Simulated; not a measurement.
**TePd: response to strain**

Aim: deform TePd (equal xx and yy strain of +1 %) and compute stress, forces and field gradients with LAPW, PAW and all-electron datasets made for the crystal.

Program: an electronic-structure code. Level of theory: DFT PBEsol, scalar-relativistic. These are calculated values, not measurements.

**1. The system as given**

It takes space group P6_3/mmc (No. 194, hexagonal). The conventional cell has a = 4.152 Å, b = 4.152 Å, c = 5.672 Å, α = 90.00°, β = 90.00°, γ = 120.00°. Te (site symmetry -6m2) has 6 Pd at 2.79 Å in its first shell of neighbours. Around Pd (site symmetry -3m) lie 6 Te at 2.79 Å and 2 Pd at 2.84 Å.

As a file:

```
Te Pd
1.0
     4.15210    0.00000    0.00000
    -2.07605    3.59582    0.00000
     0.00000    0.00000    5.67190
Te Pd
2 2
Direct
  0.33333 0.66667 0.25000
  0.66667 0.33333 0.75000
  0.00000 0.00000 0.00000
  0.00000 0.00000 0.50000
```

Atoms are numbered in the order of the input: Te1, Te2, Pd3, Pd4.

**2. After the deformation**

Space group P6_3/mmc before, P6_3/mmc after.

**3. Full-potential LAPW**

Contents of input.yaml:

```yaml
crystal:
  lattice:
    - [4.193619216, 0.0, 0.0]
    - [-2.0968096081, 3.6317807749, 0.0]
    - [0.0, 0.0, 5.6719]
  atoms:
    - { symbol: Te, position: [0.3333333333, 0.6666666667, 0.25] }
    - { symbol: Te, position: [0.6666666667, 0.3333333333, 0.75] }
    - { symbol: Pd, position: [0.0, 0.0, 0.0] }
    - { symbol: Pd, position: [0.0, 0.0, 0.5] }
kpoints:
  mp_grid: { grid: [11, 11, 7] }
  band_path:
    path:
      - [0.0, 0.0, 0.0]
      - [0.5, 0.0, 0.0]
      - [0.3333333333, 0.3333333333, 0.0]
      - [0.0, 0.0, 0.0]
      - [0.0, 0.0, 0.5]
      - [0.5, 0.0, 0.5]
      - [0.3333333333, 0.3333333333, 0.5]
      - [0.0, 0.0, 0.5]
      - [0.5, 0.0, 0.5]
    npoints: 5
scf:
  occupations: { method: fermi_dirac, width: 0.03 }
hamiltonian:
  xc: pbesol
  pseudopotentials: { kind: all_electron, lapw: { basis_error: 0.001 } }
output:
  forces: true
  stress: true
  eigenvalues: true
```

The run is started by

```
> dft run input.yaml --threads 1 --pin off --max-ram 4096MiB --backend cpu --events-out ev --progress --plain --runs-dir out
```

What it wrote, shortened:

```text
LAPW: plane waves up to 8.129 Å⁻¹, error target 1.0e-3 eV per atom; small_component_spin mean_spin; Pd in spheres of 1.411 Å, 28 of its electrons in bands, Dirac shells []; Te in spheres of 1.394 Å, 24 of its electrons in bands, Dirac shells []
[...]
Pseudopotentials: kind: all_electron
Pseudopotential: Te, LAPW, valence charge 24, Koelling and Harmon's equation, gaussian nucleus
Pseudopotential: Pd, LAPW, valence charge 28, Koelling and Harmon's equation, gaussian nucleus
Functional definition: PBEsol
[...]
Crystal: 4 atoms, lattice volume = 86.385 Å³
Basis set: ecut = 251.79418899573264 eV, 783 PW (Γ), exchange–correlation at level 2
Bands: 63, of which v1, the nominal top of the filled ones, is band 52 counted from 1 (51 counted from 0)
Symmetry: 24 space group operations
Space group: P63/mmc (ITA 194), of the structure as read, at distance tolerance 4.4e-5 Å
k-points: 64 of 847
[...]
SCF iter   1: F=—  HF=-644097.870010 eV  |F-HF|=—  |Δ(HF+E_count)|=         —  Δρ=5.42e-2  dr2=4.53e0  ethr=4.35e-3  ⟨swp⟩=2.0  Hψ=25210  notcnv=0
[...]
the basis was enlarged: its passes take 470.6 KiB over the memory plan, 1 of 1 planned eigensolver slots
[...]
SCF iter   8: F=-644094.377772 eV  HF=-644094.377772 eV  |F-HF|=1.71e-8  |Δ(HF+E_count)|=   2.32e-8  Δρ=5.26e-6  dr2=2.25e-8  ethr=3.99e-10  ⟨swp⟩=2.0  Hψ=11666  notcnv=0
[...]
the search or the solves at the SCF's close seem to have found levels that the self-consistency loop had missed (the run counts 1). By its estimate they hold under 1e-12 electrons; where the run keeps them, the occupations were computed again with them
NSCF: frozen V_eff on 41 k-points
SCF converged after 8 iterations
Free energy (F): -644094.377772 eV
[...]
E sigma→0 (E₀):  -644094.374563 eV
Entropy (-TS):   -0.006418 eV (-1.605 meV/atom)
Fermi energy:    16.575308 eV
[...]
--- Forces (eV/Å), atoms counted from 1 ---
  atom   1  Te    -0.00000000    -0.00000000     0.00000000
  atom   2  Te     0.00000000     0.00000000     0.00000000
  atom   3  Pd     0.00000000    -0.00000000     0.00000000
  atom   4  Pd     0.00000000     0.00000000     0.00000000
[...]
--- Stress (GPa, compression-positive) ---
       -2.868739       0.000000       0.000000
       -0.000000      -2.868739       0.000000
        0.000000       0.000000      -3.035669
  P = ⅓ Tr σ = -2.9244 GPa (-29.244 kbar)
--- Band table (eV; the first three rows and the last of 64) ---
[...]
```

It took 69 s on 1 thread of AMD EPYC 7R43 (Zen 3), shared host; peak memory 0.84 GiB.

Result: pressure -2.92 GPa; no gap.

**4. PAW on the default files**

Contents of input.yaml:

```yaml
crystal:
  lattice:
    - [4.193619216, 0.0, 0.0]
    - [-2.0968096081, 3.6317807749, 0.0]
    - [0.0, 0.0, 5.6719]
  atoms:
    - { symbol: Te, position: [0.3333333333, 0.6666666667, 0.25] }
    - { symbol: Te, position: [0.6666666667, 0.3333333333, 0.75] }
    - { symbol: Pd, position: [0.0, 0.0, 0.0] }
    - { symbol: Pd, position: [0.0, 0.0, 0.5] }
kpoints:
  mp_grid: { grid: [11, 11, 7] }
scf:
  occupations: { method: fermi_dirac, width: 0.03 }
hamiltonian:
  xc: pbesol
  pseudopotentials: { kind: paw }
output:
  forces: true
  stress: true
  eigenvalues: true
  efg: { contact_densities: true }
```

The run is started by

```
> dft run input.yaml --threads 1 --pin off --max-ram 4096MiB --backend cpu --events-out ev --progress --plain --runs-dir out
```

What it wrote, shortened:

```text
Pd, Te: output.efg is read without spin–orbit coupling, which moves field gradients at and beside such atoms by some per cent and up to a factor of two; PAW files take it under magnetization.noncollinear and magnetization.spin_orbit
[...]
Pseudopotentials: kind: paw
Pseudopotential: Te, paw, valence charge 16, recommended cutoff 420 eV (normal)
Pseudopotential: Pd, paw, valence charge 18, recommended cutoff 420 eV (normal)
[... 1 set-up line as earlier in the session ...]
[...]
Crystal: 4 atoms, lattice volume = 86.385 Å³
Basis set: ecut = 420 eV, 1657 PW (Γ), exchange–correlation on 60×60×80 points (8 copies of the dense FFT grid, shifted against one another)
Bands: 41, of which v1, the nominal top of the filled ones, is band 34 counted from 1 (33 counted from 0)
[... 2 set-up lines as earlier in the session ...]
k-points: 64 of 847
[...]
--- Stress (GPa, compression-positive) ---
       -2.862578       0.000000       0.000000
       -0.000000      -2.862578       0.000000
        0.000000       0.000000      -3.019040
  P = ⅓ Tr σ = -2.9147 GPa (-29.147 kbar)
--- PAW observables at the nuclei: V_zz in 10²¹ V/m², potentials from the cell's mean, atoms counted from 1 ---
  atom   1  Te V_zz =    +1.557802   η = 0.0000   by run symmetry: allowed
            electrostatic potential = -8652.512864 V   contact ρ = 1466684.316923 e/Å³
  atom   2  Te V_zz =    +1.557802   η = 0.0000   by run symmetry: allowed
            electrostatic potential = -8652.512864 V   contact ρ = 1466684.316923 e/Å³
  atom   3  Pd V_zz =    -3.152097   η = 0.0000   by run symmetry: allowed
            electrostatic potential = -7250.263343 V   contact ρ = 864328.796054 e/Å³
  atom   4  Pd V_zz =    -3.152097   η = 0.0000   by run symmetry: allowed
            electrostatic potential = -7250.263343 V   contact ρ = 864328.796054 e/Å³
--- Band table (eV; the first three rows and the last of 64) ---
[...]
```

Run time: 8.5 s. Hardware: 1 thread of AMD EPYC 7R43 (Zen 3), shared host; peak memory 0.56 GiB.

Read from it: pressure -2.91 GPa; no gap; Vzz Te1 1.56 (η = 0.00), Pd3 -3.15 (η = 0.00) (10²¹ V/m²).

**5. Datasets made for this crystal**

Changes to input.yaml since step 4:

```diff
@@ -16,3 +16,3 @@
   xc: pbesol
-  pseudopotentials: { kind: paw }
+  pseudopotentials: { kind: all_electron, datasets: crystal }
 output:
```

The run is started by

```
> dft run input.yaml --threads 1 --pin off --max-ram 4096MiB --backend cpu --events-out ev --progress --plain --runs-dir out
```

What it wrote:

```text
hamiltonian.pseudopotentials.datasets: crystal makes datasets for this crystal and solves the spheres of its atoms anew in each pass: cutoff 260.0 eV, the density's 1040.0 eV; for an error of 0.50 meV an atom under PBE, 2.0 meV for the cell; an energy difference from a run of another recipe may be off by several times the error for the cell, under r2SCAN by more, where some 0.1 meV an atom stays at smaller errors; Pd in spheres of 1.376 Å, 10 of its electrons in bands, 8 on its site; Te in spheres of 1.376 Å, 6 of its electrons in bands, 10 on its site; only band paths and densities of states list, in semicore columns, the levels of the semicore shells that are solved separately: 4s of Pd, 4p of Pd, 4d of Te
band count auto-derived: 21 (N_el = 32.0; filled up to band 16; 20 by the electrons, moments and atoms)
Pd, Te: output.efg is read without spin–orbit coupling, which moves field gradients at and beside such atoms by some per cent and up to a factor of two; PAW files take it under magnetization.noncollinear and magnetization.spin_orbit
Engine: dft
[... 1 set-up line as earlier in the session ...]
Pseudopotential: Te, paw, valence charge 16, recommended cutoff 260 eV (normal), Koelling and Harmon's equation, gaussian nucleus
Pseudopotential: Pd, paw, valence charge 18, recommended cutoff 260 eV (normal), Koelling and Harmon's equation, gaussian nucleus
[... 1 set-up line as earlier in the session ...]
  exchange = pbesol_x
  correlation = pbesol_c
Crystal: 4 atoms, lattice volume = 86.385 Å³
Basis set: ecut = 260 eV, 855 PW (Γ), exchange–correlation on 48×48×60 points (8 copies of the dense FFT grid, shifted against one another)
Bands: 21, of which v1, the nominal top of the filled ones, is band 16 counted from 1 (15 counted from 0)
[... 2 set-up lines as earlier in the session ...]
k-points: 64 of 847
Non-local potential: Te, projectors of the file, l = 0: 1, l = 1: 1
Non-local potential: Pd, projectors of the file, l = 0: 1, l = 1: 1, l = 2: 2
PAW form: soft (Blöchl's): semilocal exchange-correlation on the pseudo side does not see the compensation charge
PAW one-centre angular grid: Te, 110 points (default); XC on its mesh's 1857 points in the sphere
PAW one-centre angular grid: Pd, 590 points (default); XC on its mesh's 1877 points in the sphere
Initial density: superposition of atomic densities (neutral atoms: chi_scale 0, normalization atom)
Initial wavefunctions: pseudopotential atomic-orbital guess
Functional: x = pbesol(κ = 0.804, μ = 0.12345679012345678), c = pbesol(β = 0.046)
iter 1 solved again at ethr=5.04e-3 eV; its pass at ethr=1.00e-1 eV (dr2=1.61e0 eV) is discarded
SCF iter   1: F=—  HF=-644094.623902 eV  |F-HF|=—  |Δ(HF+E_count)|=         —  Δρ=3.83e-2  dr2=1.10e0  ethr=5.04e-3  ⟨swp⟩=4.1  Hψ=8349  notcnv=0
preconditioner: auto → Kerker (q_TF=auto, 2.312 Å⁻¹)  [metal: Δε(μ)=0.027 eV  Ē_g=7.405 eV  σ=0.030 eV  W_gap=0.22  n_scr=22 (ndim 8)  ℏωp=22.6 eV  f_vac=0.000  D(μ)=2.32/eV (n_scr^D=20)]
SCF iter   2: F=—  HF=-644094.459127 eV  |F-HF|=—  |Δ(HF+E_count)|=   1.65e-1  Δρ=1.58e-2  dr2=2.18e-1  ethr=3.45e-3  ⟨swp⟩=2.1  Hψ=2694  notcnv=0
SCF iter   3: F=—  HF=-644094.390951 eV  |F-HF|=—  |Δ(HF+E_count)|=   6.82e-2  Δρ=7.09e-3  dr2=4.12e-2  ethr=6.83e-4  ⟨swp⟩=3.0  Hψ=2811  notcnv=0  defer=5
SCF iter   4: F=—  HF=-644094.379637 eV  |F-HF|=—  |Δ(HF+E_count)|=   1.13e-2  Δρ=3.20e-3  dr2=1.77e-2  ethr=1.29e-4  ⟨swp⟩=3.3  Hψ=3931  notcnv=0  defer=10
iter 5 solved again at ethr=3.89e-6 eV; its pass at ethr=5.53e-5 eV (dr2=1.24e-3 eV) is discarded
SCF iter   5: F=—  HF=-644094.378872 eV  |F-HF|=—  |Δ(HF+E_count)|=   7.65e-4  Δρ=8.45e-4  dr2=1.17e-3  ethr=3.89e-6  ⟨swp⟩=2.4  Hψ=5646  notcnv=0  defer=4
SCF iter   6: F=—  HF=-644094.378760 eV  |F-HF|=—  |Δ(HF+E_count)|=   1.12e-4  Δρ=1.14e-3  dr2=1.17e-3  ethr=3.64e-6  ⟨swp⟩=3.1  Hψ=3211  notcnv=0  defer=4
SCF iter   7: F=—  HF=-644094.378689 eV  |F-HF|=—  |Δ(HF+E_count)|=   7.13e-5  Δρ=6.21e-4  dr2=3.58e-4  ethr=3.64e-6  ⟨swp⟩=2.1  Hψ=2408  notcnv=0  defer=3
SCF iter   8: F=—  HF=-644094.378599 eV  |F-HF|=—  |Δ(HF+E_count)|=   8.93e-5  Δρ=5.16e-5  dr2=3.05e-6  ethr=1.12e-6  ⟨swp⟩=3.0  Hψ=2680  notcnv=0  defer=2
SCF iter   9: F=—  HF=-644094.378600 eV  |F-HF|=—  |Δ(HF+E_count)|=   9.12e-7  Δρ=1.43e-5  dr2=2.44e-7  ethr=9.54e-9  ⟨swp⟩=3.8  Hψ=3299  notcnv=0  defer=2
SCF iter  10: F=-644094.378600 eV  HF=-644094.378600 eV  |F-HF|=1.05e-8  |Δ(HF+E_count)|=   1.12e-7  Δρ=4.46e-6  dr2=2.98e-8  ethr=7.61e-10  ⟨swp⟩=3.0  Hψ=2731  notcnv=0  defer=2
SCF 1 converged in 10 iterations: F = -644094.378606 eV  dr2 = 2.98e-8
  Residual-converged pass: ⟨swp⟩=4.0  Hψ=3521  notcnv=0  max |occ|·‖R‖ = 6.7e-6 eV (tolerance 6.7e-6 eV)  dr2=3.08e-8  dr2_onsite=6.54e-9  max |Δocc| = 1.1e-9
SCF converged after 10 iterations
Free energy (F): -644094.378606 eV
Harris-Foulkes:  -644094.378606 eV  (|F-HF|=1.05e-8)
Internal energy: -644094.372188 eV  (E = F + TS)
E sigma→0 (E₀):  -644094.375397 eV
Entropy (-TS):   -0.006418 eV (-1.605 meV/atom)
Past the cutoff: the bands carry plane waves up to 1.75 times it, of which those up to 1.5 times it add -0.000205 eV an atom, each by itself; the spheres take 0.000254 eV an atom off the energy for waves past 1.75 times it
By the cutoff:   a pressure is off by up to 0.007 GPa (1.2 times the spheres' own share and the shells' term, over an atom's volume, and 0.004 GPa: a bound that held against runs at twice the plane waves)
Past the cutoffs: a stress includes 0.0010 GPa for waves and charges beyond them, in addition to the slope of what the spheres take
In the spheres:  the bands' charges fall short by 4.5e-7 e at most (sound up to 1e-3), those of shells solved beside the bands by 3.4e-7 e (sound up to 5e-4)
Fermi energy:    16.575287 eV
--- Per-component energies (eV) ---
  The terms above E_closure are by the made datasets' own strengths, without shells solved beside the bands.
--- Forces (eV/Å), atoms counted from 1 ---
  atom   1  Te    -0.00000000     0.00000000     0.00000000
  atom   2  Te     0.00000000    -0.00000000     0.00000000
  atom   3  Pd     0.00000000     0.00000000     0.00000000
  atom   4  Pd    -0.00000000     0.00000000     0.00000000
  max |Σ_I F_I| component: 1.05e-30 eV/Å
--- Stress (GPa, compression-positive) ---
       -2.869887      -0.000000       0.000000
        0.000000      -2.869887       0.000000
        0.000000       0.000000      -3.035903
  P = ⅓ Tr σ = -2.9252 GPa (-29.252 kbar)
  It holds what live shells' own plane waves past their cutoff add
--- PAW observables at the nuclei: V_zz in 10²¹ V/m², potentials from the cell's mean, atoms counted from 1 ---
  atom   1  Te V_zz =    +1.774252   η = 0.0000   by run symmetry: allowed
            electrostatic potential = -8650.554043 V   contact ρ = 1466510.131637 e/Å³
  atom   2  Te V_zz =    +1.774252   η = 0.0000   by run symmetry: allowed
            electrostatic potential = -8650.554043 V   contact ρ = 1466510.131637 e/Å³
  atom   3  Pd V_zz =    -3.110232   η = 0.0000   by run symmetry: allowed
            electrostatic potential = -7248.406360 V   contact ρ = 864331.037347 e/Å³
  atom   4  Pd V_zz =    -3.110232   η = 0.0000   by run symmetry: allowed
            electrostatic potential = -7248.406360 V   contact ρ = 864331.037347 e/Å³
--- Band table (eV; the first three rows and the last of 64) ---
  k-point 0: bands = ["3.1869", "5.5093", "10.1762", "11.2152", "11.2152", "12.1483", "12.9684", "12.9684", "13.4291", "13.4291", "14.4762", "14.4762", "15.4461", "15.4461", "16.3404", "17.0331", "18.2578", "18.2578", "18.8309"]
  k-point 1: bands = ["3.2646", "5.3154", "10.4648", "11.2859", "11.2859", "12.2398", "13.0209", "13.0209", "13.2318", "13.2318", "14.2832", "14.2832", "15.7971", "15.7971", "16.0428", "16.5055", "18.1918", "18.1918", "19.1228"]
  k-point 2: bands = ["3.4937", "4.8589", "11.1836", "11.4948", "11.4948", "12.4610", "12.7764", "12.7764", "13.1725", "13.1725", "13.9877", "13.9877", "15.4142", "15.5321", "16.4390", "16.4390", "17.9834", "17.9834", "19.7913"]
  k-point 63: bands = ["4.8577", "4.8820", "10.7946", "10.8892", "11.3782", "11.8960", "12.3511", "12.3910", "13.4052", "13.6696", "13.6963", "13.8317", "14.2059", "14.2584", "14.6448", "14.8147", "18.2395", "18.5262", "21.3286"]
```

It took 16 s on 1 thread of AMD EPYC 7R43 (Zen 3), shared host; peak memory 0.74 GiB.

Read from it: pressure -2.93 GPa; no gap; Vzz Te1 1.77 (η = 0.00), Pd3 -3.11 (η = 0.00) (10²¹ V/m²).

**6. Stress and forces compared**

Stress (GPa, compression positive):

```tsv
method	xx	yy	zz	yz	xz	xy
LAPW	-2.87	-2.87	-3.04	0.00	0.00	0.00
PAW	-2.86	-2.86	-3.02	0.00	0.00	0.00
crystal datasets	-2.87	-2.87	-3.04	0.00	0.00	0.00
```

| method | pressure (GPa) | Vzz Te1 (10²¹ V/m²) | Vzz Pd3 (10²¹ V/m²) | SCF cycles, by the record's count |
| --- | --- | --- | --- | --- |
| LAPW | -2.92 | – | – | 8 |
| PAW | -2.91 | 1.56 | -3.15 | 6 |
| crystal datasets | -2.93 | 1.77 | -3.11 | 10 |

**7. What came out**

| quantity | value |
| --- | --- |
| pressure | LAPW -2.92, PAW -2.91, crystal datasets -2.93 GPa |
| largest shear or deviatoric stress (LAPW) | 0.11 GPa |

**Reading.** The largest part of the stress beyond the pressure is 0.11 GPa in size, in the zz component; the atoms are carried along and not relaxed. No run of the undeformed cell stands beside it, so pressure and stress hold what the given cell had before the change, as far as its symmetry allows. PAW: stress within 0.02 GPa of LAPW. Crystal datasets: stress within 0.01 GPa of LAPW. Spin-orbit coupling is left out, though the cell holds Te; in elements this heavy it can shift bands and gaps by tenths of an eV.
